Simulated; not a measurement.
# GaPNH (triplet): one geometry, many settings at distance Ga1–N2 = 6.121 Å

What do other methods and options give for GaPNH (triplet) at this geometry, and how long do they take?

The runs use an electronic-structure code, Gaussian basis; the settings change from run to run.

31 further runs of the same task are left out: 6 for a known fault of the program, 1 for a mislabelled method, 21 that didn't finish, 3 set aside as unsound or not needed.

### 1 The system

The geometry derives from a PBE0/def2-TZVP stationary point (not a proven minimum). One bond is set to the value named and the two fragments are kept rigid. No spin-orbit coupling is included. 

4 atoms, charge 0, spin multiplicity 3.

Atoms are counted from 1 here; the program's logs count them from 0.

Bond lengths: Ga1–H4 1.580 Å, N2–P3 1.530 Å.

### 2 CCSD(T) on UHF/STO-3G

The input, in.yaml:

```yaml
crystal:
  periodic: [false, false, false]
  atoms:
    - {symbol: Ga, position_ang: [0.000057, -0.603399, 3.192112]}
    - {symbol: N, position_ang: [-0.000104, 0.032779, -2.895739]}
    - {symbol: P, position_ang: [-0.000047, -0.102708, -4.419481]}
    - {symbol: H, position_ang: [0.000093, 0.673328, 4.123108]}
basis:
  gaussian: {orbitals: STO-3G}
magnetization: {spin_polarized: true, initial_magnetization: 2}
hamiltonian: {pseudopotentials: {relativity: scalar}}
correlation: {method: ccsd_t, electrons: valence}
scf: {omitted_lower_state_checks: [cluster_reference]}
```

The run is started by

```
dft run in.yaml --threads 1 --pin off --events-out ev --progress --plain --max-ram 2393MiB
```

Output:

```text
Functional definition: HF
  name "HF"
  cite "Fock, Z. Phys. 61, 126 (1930) doi:10.1007/BF01340294"
  parent pbe
  exchange = exact_x
  correlation = 0
these checks for a lower state are left out or cut short: cluster_reference
343 factors; integrals over basis functions are off by at most 4.7e-5 eV
mean field evaluation 1: about -62772.8763 eV, gradient 2.2e1 eV
mean field evaluation 2: about -62772.9009 eV, gradient 2.2e1 eV
mean field evaluation 4: about -62776.5089 eV, gradient 1.3e1 eV
mean field evaluation 8: about -62789.2089 eV, gradient 1.2e0 eV
mean field evaluation 16: about -62790.5043 eV, gradient 3.5e-1 eV
mean field evaluation 32: about -62790.2854 eV, gradient 1.8e0 eV
mean field evaluation 64: about -62790.5026 eV, gradient 7.1e-4 eV
mean field evaluation 96: about -62790.4924 eV, gradient 5.1e-4 eV
mean field evaluation 128: about -62785.8500 eV, gradient 2.7e0 eV
mean field evaluation 160: about -62790.4916 eV, gradient 5.1e-4 eV
mean field evaluation 192: about -62788.9309 eV, gradient 3.9e0 eV
mean field evaluation 224: about -62790.5026 eV, gradient 5.9e-5 eV
mean field -62790.50257126 eV, -2307.5084085624 hartree, gradient 5.3e-10 eV, S^2 3.135981; 13 other end points of the search recorded, 0 dependent functions left out
15 core orbitals not correlated: weight in the atoms' cores, before any rotation towards them, 0.999 or more for the frozen orbitals, at most 0.001 for the correlated occupied ones
reference -62790.50257126 eV, -2307.5084085624 hartree; 13, 11 occupied and 5, 7 virtual orbitals, 343 factors
second order -2.12398424 eV of doubles, -0.00000000 eV of singles
cycle   1  -2.55260548 eV  change   -4.3e-1 eV  update   1.3e-1
cycle   2  -3.35468030 eV  change   -8.0e-1 eV  update   9.0e-2
cycle   3  -3.93792260 eV  change   -5.8e-1 eV  update   6.5e-2
cycle   4  -4.52655170 eV  change   -5.9e-1 eV  update   4.1e-2
cycle   5  -4.53616356 eV  change   -9.6e-3 eV  update   8.5e-3
cycle   6  -4.57716917 eV  change   -4.1e-2 eV  update   4.2e-3
cycle   7  -4.55541661 eV  change    2.2e-2 eV  update   3.2e-3
cycle   8  -4.56832387 eV  change   -1.3e-2 eV  update   2.9e-3
cycle   9  -4.56721011 eV  change    1.1e-3 eV  update   2.6e-3
cycle  10  -4.57315417 eV  change   -5.9e-3 eV  update   2.5e-3
cycle  11  -4.58510437 eV  change   -1.2e-2 eV  update   2.1e-3
cycle  12  -4.58669945 eV  change   -1.6e-3 eV  update   1.4e-3
cycle  13  -4.58716315 eV  change   -4.6e-4 eV  update   9.5e-4
cycle  14  -4.58832808 eV  change   -1.2e-3 eV  update   8.5e-4
cycle  15  -4.58948853 eV  change   -1.2e-3 eV  update   7.4e-4
cycle  16  -4.58940047 eV  change    8.8e-5 eV  update   5.8e-4
cycle  17  -4.58909888 eV  change    3.0e-4 eV  update   4.7e-4
cycle  18  -4.58918428 eV  change   -8.5e-5 eV  update   4.2e-4
cycle  19  -4.58976772 eV  change   -5.8e-4 eV  update   4.0e-4
cycle  20  -4.59085225 eV  change   -1.1e-3 eV  update   3.6e-4
cycle  21  -4.59148537 eV  change   -6.3e-4 eV  update   3.1e-4
cycle  22  -4.59148890 eV  change   -3.5e-6 eV  update   2.6e-4
cycle  23  -4.59117173 eV  change    3.2e-4 eV  update   2.4e-4
cycle  24  -4.59087966 eV  change    2.9e-4 eV  update   2.1e-4
cycle  25  -4.59080346 eV  change    7.6e-5 eV  update   1.9e-4
cycle  26  -4.59085407 eV  change   -5.1e-5 eV  update   1.8e-4
cycle  27  -4.59100945 eV  change   -1.6e-4 eV  update   1.6e-4
cycle  28  -4.59116927 eV  change   -1.6e-4 eV  update   1.4e-4
cycle  29  -4.59125851 eV  change   -8.9e-5 eV  update   1.2e-4
cycle  30  -4.59131813 eV  change   -6.0e-5 eV  update   1.1e-4
cycle  31  -4.59128484 eV  change    3.3e-5 eV  update   9.6e-5
cycle  32  -4.59119334 eV  change    9.1e-5 eV  update   8.3e-5
cycle  33  -4.59103490 eV  change    1.6e-4 eV  update   6.9e-5
cycle  34  -4.59091978 eV  change    1.2e-4 eV  update   5.2e-5
cycle  35  -4.59085928 eV  change    6.1e-5 eV  update   4.1e-5
cycle  36  -4.59082337 eV  change    3.6e-5 eV  update   3.4e-5
cycle  37  -4.59078908 eV  change    3.4e-5 eV  update   2.8e-5
cycle  38  -4.59075449 eV  change    3.5e-5 eV  update   2.3e-5
cycle  39  -4.59072846 eV  change    2.6e-5 eV  update   1.8e-5
cycle  40  -4.59071281 eV  change    1.6e-5 eV  update   1.4e-5
cycle  41  -4.59070763 eV  change    5.2e-6 eV  update   1.1e-5
cycle  42  -4.59070588 eV  change    1.7e-6 eV  update   8.9e-6
cycle  43  -4.59070534 eV  change    5.4e-7 eV  update   7.4e-6
cycle  44  -4.59070315 eV  change    2.2e-6 eV  update   6.6e-6
cycle  45  -4.59069961 eV  change    3.5e-6 eV  update   6.1e-6
cycle  46  -4.59069419 eV  change    5.4e-6 eV  update   5.6e-6
cycle  47  -4.59068820 eV  change    6.0e-6 eV  update   5.0e-6
cycle  48  -4.59068398 eV  change    4.2e-6 eV  update   4.2e-6
perturbative correction -0.03866465 eV, -0.0014208996 hartree
Total energy: -62795.13191988 eV, -2307.6785339866 hartree
Relativity: scalar
Checks for a lower state left out: cluster_reference
```

Run time: 4.9 s. Hardware: 1 thread of Arm Neoverse V2, shared host.

From the report: ⟨S²⟩ of the determinant 3.136 (pure triplet: 2.00); correlation -4.6293 eV; T1 0.091; largest double amplitude 0.26. The determinant is far from a pure spin state, so its energy mixes those of several spin states (harmless only where they are near-degenerate, as at dissociation).

### 3 BCCD(T) on ROHF/6-31G

The input, in.yaml:

```yaml
crystal:
  periodic: [false, false, false]
  atoms:
    - {symbol: Ga, position_ang: [0.000057, -0.603399, 3.192112]}
    - {symbol: N, position_ang: [-0.000104, 0.032779, -2.895739]}
    - {symbol: P, position_ang: [-0.000047, -0.102708, -4.419481]}
    - {symbol: H, position_ang: [0.000093, 0.673328, 4.123108]}
basis:
  gaussian: {orbitals: 6-31G}
magnetization: {spin_polarized: false, initial_magnetization: 2}
correlation: {method: bccd_t, electrons: outside_noble_gas}
```

Launched as before.

Output:

```text
Functional definition: HF
  name "HF"
  cite "Fock, Z. Phys. 61, 126 (1930) doi:10.1007/BF01340294"
  parent pbe
  exchange = exact_x
  correlation = 0
554 factors; integrals over basis functions are off by at most 6.8e-4 eV
mean field evaluation 1: about -63079.6963 eV, gradient 3.8e1 eV
mean field evaluation 2: about -63079.7927 eV, gradient 3.8e1 eV
mean field evaluation 4: about -63083.1230 eV, gradient 1.6e1 eV
mean field evaluation 8: about -63088.2542 eV, gradient 5.6e0 eV
mean field evaluation 16: about -63088.4079 eV, gradient 5.4e-2 eV
mean field evaluation 32: about -63062.7618 eV, gradient 2.7e1 eV
mean field evaluation 64: about -63086.5395 eV, gradient 6.1e0 eV
mean field evaluation 96: about -63088.4055 eV, gradient 1.3e-1 eV
mean field evaluation 128: about -63088.4079 eV, gradient 1.8e-2 eV
mean field evaluation 160: about -63078.9778 eV, gradient 1.9e1 eV
mean field evaluation 192: about -63088.4046 eV, gradient 3.8e-1 eV
mean field evaluation 224: about -63085.3051 eV, gradient 1.0e1 eV
mean field evaluation 256: about -63087.4347 eV, gradient 7.2e-3 eV
mean field evaluation 288: about -63085.5995 eV, gradient 6.2e0 eV
mean field evaluation 320: about -63079.7505 eV, gradient 3.4e1 eV
mean field evaluation 352: about -63085.8921 eV, gradient 1.4e1 eV
mean field evaluation 384: about -63088.4078 eV, gradient 1.0e-1 eV
mean field evaluation 416: about -63086.4303 eV, gradient 3.1e0 eV
mean field evaluation 448: about -63084.3393 eV, gradient 6.7e-1 eV
mean field evaluation 480: about -63080.0859 eV, gradient 3.1e0 eV
mean field evaluation 512: about -63080.2127 eV, gradient 1.1e0 eV
mean field evaluation 544: about -63083.6652 eV, gradient 9.1e-1 eV
mean field evaluation 576: about -63081.1216 eV, gradient 1.1e0 eV
mean field evaluation 608: about -63080.6670 eV, gradient 2.6e0 eV
mean field evaluation 640: about -63087.4198 eV, gradient 8.2e-1 eV
mean field evaluation 672: about -63086.2603 eV, gradient 3.1e0 eV
mean field evaluation 704: about -63087.3154 eV, gradient 5.1e-1 eV
mean field -63088.40794383 eV, -2318.4562290769 hartree, gradient 6.0e-8 eV, S^2 2.000000; 10 other end points of the search recorded, 0 dependent functions left out
mean field evaluation 736: about -63088.3065 eV, gradient 3.9e0 eV
mean field evaluation 768: about -63088.2635 eV, gradient 5.1e0 eV
mean field evaluation 800: about -63088.4501 eV, gradient 1.8e-2 eV
mean field evaluation 832: about -63089.1084 eV, gradient 2.1e-2 eV
mean field evaluation 864: about -63084.8918 eV, gradient 2.4e1 eV
mean field evaluation 896: about -63085.4891 eV, gradient 1.1e0 eV
determinant -63088.40794383 eV, -2318.4562290769 hartree, with singles and doubles -63094.87950031 eV, -2318.6940543911 hartree
determinant -63088.38308751 eV, -2318.4553156242 hartree, with singles and doubles -63094.85612024 eV, -2318.6931951892 hartree
determinant -63087.43532510 eV, -2318.4204859980 hartree, with singles and doubles -63092.73059372 eV, -2318.6150835303 hartree
determinant -63087.43467991 eV, -2318.4204622876 hartree, with singles and doubles -63092.73075188 eV, -2318.6150893426 hartree
determinant -63086.61650630 eV, -2318.3903949622 hartree, with singles and doubles -63091.74755067 eV, -2318.5789573648 hartree
determinant -63088.40794383 eV, -2318.4562290769 hartree, with singles and doubles -63094.87830260 eV, -2318.6940103758 hartree
determinant -63088.38308751 eV, -2318.4553156242 hartree, with singles and doubles -63094.85488626 eV, -2318.6931498414 hartree
mean field evaluation 928: about -63088.2212 eV, gradient 6.5e0 eV
unrestricted determinant -63089.10843736 eV, -2318.4819717394 hartree, S^2 2.9690
20 core orbitals not correlated, not the lowest: weight in the atoms' cores, before any rotation towards them, 0.997 or more for the frozen orbitals, at most 0.001 for the correlated occupied ones
reference -63088.40794383 eV, -2318.4562290769 hartree; 8, 6 occupied and 25, 27 virtual orbitals, 554 factors
second order -6.69139831 eV of doubles, -0.01371996 eV of singles
cycle   1  -6.42397044 eV  change    4.6e-2 eV  update   7.8e-3
cycle   2  -6.44221327 eV  change   -1.8e-2 eV  update   3.0e-3
cycle   3  -6.43650686 eV  change    5.7e-3 eV  update   1.7e-3
cycle   4  -6.43758543 eV  change   -1.1e-3 eV  update   9.2e-4
cycle   5  -6.43771833 eV  change   -1.3e-4 eV  update   3.4e-4
cycle   6  -6.43784896 eV  change   -1.3e-4 eV  update   1.8e-4
cycle   7  -6.43795281 eV  change   -1.0e-4 eV  update   6.6e-5
cycle   8  -6.43797934 eV  change   -2.7e-5 eV  update   2.2e-5
cycle   9  -6.43797329 eV  change    6.1e-6 eV  update   7.6e-6
perturbative correction -0.28892693 eV, -0.0106178689 hartree
WARN: the results are in doubt because among natural orbitals full CI differs from the method by -0.096 eV
Total energy: -63095.13484405 eV, -2318.7034381003 hartree
In doubt: among natural orbitals full CI differs from the method by -0.096 eV
```

It took 14 s on 1 thread of Arm Neoverse V2, shared host.

From the report: correlation -6.7269 eV; largest double amplitude 0.15. The program marks this result as in doubt; its last lines say why.

### 4 MRCISD+Q(relaxed)(2,3)/STO-3G

Edit in.yaml of step 3 so:

```diff
@@ -8,4 +8,4 @@
 basis:
-  gaussian: {orbitals: 6-31G}
+  gaussian: {orbitals: STO-3G}
 magnetization: {spin_polarized: false, initial_magnetization: 2}
-correlation: {method: bccd_t, electrons: outside_noble_gas}
+correlation: {method: fic_mrcisd_q_relaxed, electrons: outside_noble_gas, active_space: {window: {electrons: 2, orbitals: 3}, states: [{multiplicity: 3, weights: [1, 1]}], root: 0}}
```

The command is unchanged.

Output:

```text
Functional definition: HF
  name "HF"
  cite "Fock, Z. Phys. 61, 126 (1930) doi:10.1007/BF01340294"
  parent pbe
  exchange = exact_x
  correlation = 0
428 factors; integrals over basis functions are off by at most 5.2e-8 eV
mean field evaluation 1: about -62355.2846 eV, gradient 3.4e1 eV
mean field evaluation 2: about -62355.3119 eV, gradient 3.4e1 eV
mean field evaluation 4: about -62358.0953 eV, gradient 2.5e1 eV
mean field evaluation 8: about -62365.5773 eV, gradient 1.3e1 eV
mean field evaluation 16: about -62370.7853 eV, gradient 4.2e0 eV
mean field evaluation 32: about -62371.3229 eV, gradient 4.6e-2 eV
mean field evaluation 64: about -62371.3288 eV, gradient 1.7e-2 eV
mean field evaluation 96: about -62371.3249 eV, gradient 1.7e-2 eV
mean field evaluation 128: about -62363.1302 eV, gradient 3.4e0 eV
mean field evaluation 160: about -62371.3180 eV, gradient 2.6e-2 eV
mean field evaluation 192: about -62364.0822 eV, gradient 1.3e1 eV
mean field -62371.32921707 eV, -2292.1040719220 hartree, gradient 2.9e-6 eV, S^2 2.000000; 11 other end points of the search recorded, 0 dependent functions left out
reference -62371.32921707 eV, -2292.1040719220 hartree; 28, 26 occupied and 5, 7 virtual orbitals, 428 factors
state -62371.20697499 eV, -2292.0995796084 hartree
state -62371.19707571 eV, -2292.0992158165 hartree
contracted CI cycle   1: correlation 0.00000000 eV, 0.0000000000 hartree, residual 1.51e1 eV
contracted CI cycle   2: correlation -4.65180353 eV, -0.1709506267 hartree, residual 3.19e0 eV
contracted CI cycle   3: correlation -4.99791551 eV, -0.1836700074 hartree, residual 1.12e0 eV
contracted CI cycle   4: correlation -5.04479452 eV, -0.1853927792 hartree, residual 5.48e-1 eV
contracted CI cycle   5: correlation -5.05589817 eV, -0.1858008309 hartree, residual 2.12e-1 eV
contracted CI cycle   6: correlation -5.05738321 eV, -0.1858554049 hartree, residual 7.99e-2 eV
contracted CI cycle   7: correlation -5.05757456 eV, -0.1858624371 hartree, residual 2.24e-2 eV
contracted CI cycle   8: correlation -5.05758779 eV, -0.1858629233 hartree, residual 3.84e-3 eV
contracted CI cycle   9: correlation -5.05758836 eV, -0.1858629439 hartree, residual 1.11e-3 eV
contracted CI cycle  10: correlation -5.05758840 eV, -0.1858629456 hartree, residual 4.74e-4 eV
state -62371.20697499 eV, -2292.0995796084 hartree; corrected -62376.98880322 eV, -2292.3120578767 hartree
contracted CI cycle   1: correlation 0.00000000 eV, 0.0000000000 hartree, residual 1.51e1 eV
contracted CI cycle   2: correlation -4.65353365 eV, -0.1710142074 hartree, residual 3.19e0 eV
contracted CI cycle   3: correlation -4.99990211 eV, -0.1837430135 hartree, residual 1.12e0 eV
contracted CI cycle   4: correlation -5.04636391 eV, -0.1854504531 hartree, residual 5.42e-1 eV
contracted CI cycle   5: correlation -5.05715684 eV, -0.1858470861 hartree, residual 2.11e-1 eV
contracted CI cycle   6: correlation -5.05863161 eV, -0.1859012828 hartree, residual 7.99e-2 eV
contracted CI cycle   7: correlation -5.05882281 eV, -0.1859083094 hartree, residual 2.24e-2 eV
contracted CI cycle   8: correlation -5.05883607 eV, -0.1859087965 hartree, residual 3.83e-3 eV
contracted CI cycle   9: correlation -5.05883663 eV, -0.1859088172 hartree, residual 1.07e-3 eV
contracted CI cycle  10: correlation -5.05883668 eV, -0.1859088189 hartree, residual 3.96e-4 eV
state -62371.19707571 eV, -2292.0992158165 hartree; corrected -62376.98075670 eV, -2292.3117621727 hartree
Total energy: -62376.98880322 eV, -2292.3120578767 hartree
```

Wall time 3.2 s (1 thread of Arm Neoverse V2, shared host).

From the report: 9 determinants; active occupations (of the averaged states) 1.00, 0.50, 0.50.

### 5 CASCI(2,3)/STO-3G

Edit in.yaml of step 4 so:

```diff
@@ -10,2 +10,3 @@
 magnetization: {spin_polarized: false, initial_magnetization: 2}
-correlation: {method: fic_mrcisd_q_relaxed, electrons: outside_noble_gas, active_space: {window: {electrons: 2, orbitals: 3}, states: [{multiplicity: 3, weights: [1, 1]}], root: 0}}
+hamiltonian: {pseudopotentials: {relativity: none}}
+correlation: {active_space: {window: {electrons: 2, orbitals: 3}, fixed_orbitals: true}}
```

Same command.

Output:

```text
Functional definition: HF
  name "HF"
  cite "Fock, Z. Phys. 61, 126 (1930) doi:10.1007/BF01340294"
  parent pbe
  exchange = exact_x
  correlation = 0
342 factors; integrals over basis functions are off by at most 4.7e-5 eV
mean field evaluation 1: about -62355.2862 eV, gradient 3.4e1 eV
mean field evaluation 2: about -62355.3111 eV, gradient 3.4e1 eV
mean field evaluation 4: about -62358.0946 eV, gradient 2.5e1 eV
mean field evaluation 8: about -62365.5795 eV, gradient 1.3e1 eV
mean field evaluation 16: about -62370.8010 eV, gradient 4.2e0 eV
mean field evaluation 32: about -62371.3182 eV, gradient 2.9e-5 eV
mean field evaluation 64: about -62371.3272 eV, gradient 2.5e-2 eV
mean field evaluation 96: about -62371.0487 eV, gradient 2.1e-2 eV
mean field evaluation 128: about -62367.2074 eV, gradient 2.6e0 eV
mean field evaluation 160: about -62371.3291 eV, gradient 2.5e-2 eV
mean field evaluation 192: about -62192.5393 eV, gradient 7.1e1 eV
mean field -62371.32915525 eV, -2292.1040696502 hartree, gradient 1.8e-9 eV, S^2 2.000000; 12 other end points of the search recorded, 0 dependent functions left out
reference -62371.32915525 eV, -2292.1040696502 hartree; 28, 26 occupied and 5, 7 virtual orbitals, 342 factors
state -62371.32915525 eV, -2292.1040696502 hartree
Total energy: -62371.32915525 eV, -2292.1040696502 hartree
```

Run time: 3 s. Hardware: 1 thread of Arm Neoverse V2, shared host.

From the report: 9 determinants; active occupations 1.00, 1.00, 0.00. With so small a space the active step adds no correlation: the energy is the mean field's.

### 6 CASSCF(4,7)/STO-3G

Edit in.yaml of step 5 so:

```diff
@@ -8,5 +8,5 @@
 basis:
-  gaussian: {orbitals: STO-3G}
+  gaussian: {orbitals: STO-3G, point_charges: [{charge: -0.50, position_ang: [2.520, -0.276, -0.364]}]}
 magnetization: {spin_polarized: false, initial_magnetization: 2}
-hamiltonian: {pseudopotentials: {relativity: none}}
-correlation: {active_space: {window: {electrons: 2, orbitals: 3}, fixed_orbitals: true}}
+correlation: {active_space: {window: {electrons: 4, orbitals: 7}}}
+output: {forces: true}
```

Same command.

Output:

```text
Functional definition: HF
  name "HF"
  cite "Fock, Z. Phys. 61, 126 (1930) doi:10.1007/BF01340294"
  parent pbe
  exchange = exact_x
  correlation = 0
342 factors; integrals over basis functions are off by at most 4.7e-5 eV
mean field evaluation 1: about -62355.6882 eV, gradient 3.2e1 eV
mean field evaluation 2: about -62355.7133 eV, gradient 3.2e1 eV
mean field evaluation 4: about -62358.0403 eV, gradient 2.5e1 eV
mean field evaluation 8: about -62357.4055 eV, gradient 1.5e1 eV
mean field evaluation 16: about -62371.1981 eV, gradient 3.3e-2 eV
mean field evaluation 32: about -62371.2023 eV, gradient 2.6e-6 eV
mean field evaluation 64: about -62370.9476 eV, gradient 5.4e-1 eV
mean field evaluation 96: about -62371.1303 eV, gradient 5.0e-1 eV
mean field evaluation 128: about -62371.2021 eV, gradient 3.4e-2 eV
mean field -62371.20226186 eV, -2292.0994064039 hartree, gradient 2.6e-6 eV, S^2 2.000000; 10 other end points of the search recorded, 0 dependent functions left out
reference -62371.20226186 eV, -2292.0994064039 hartree; 28, 26 occupied and 5, 7 virtual orbitals, 342 factors
state -62372.63073932 eV, -2292.1519019823 hartree
the calculation of the forces begins
Total energy: -62372.63073932 eV, -2292.1519019823 hartree
Atom 0 at     0.000057    -0.603399     3.192112 Å, force    -0.075979     0.312592     0.364203 eV/Å
Atom 1 at    -0.000104     0.032779    -2.895739 Å, force    -0.169146    -0.223448    -3.056245 eV/Å
Atom 2 at    -0.000047    -0.102708    -4.419481 Å, force     0.091248     0.243421     3.033619 eV/Å
Atom 3 at     0.000093     0.673328     4.123108 Å, force     0.081322    -0.358623    -0.402183 eV/Å
Dipole moment:     0.067421     0.217637    -0.247745 e Å
```

Run time: 5.5 s. Hardware: 1 thread of Arm Neoverse V2, shared host.

From the report: 441 determinants; active occupations 1.83, 1.00, 1.00, 0.16, 0.00, 0.00, 0.00.

(Continued in part 2 of 2.)
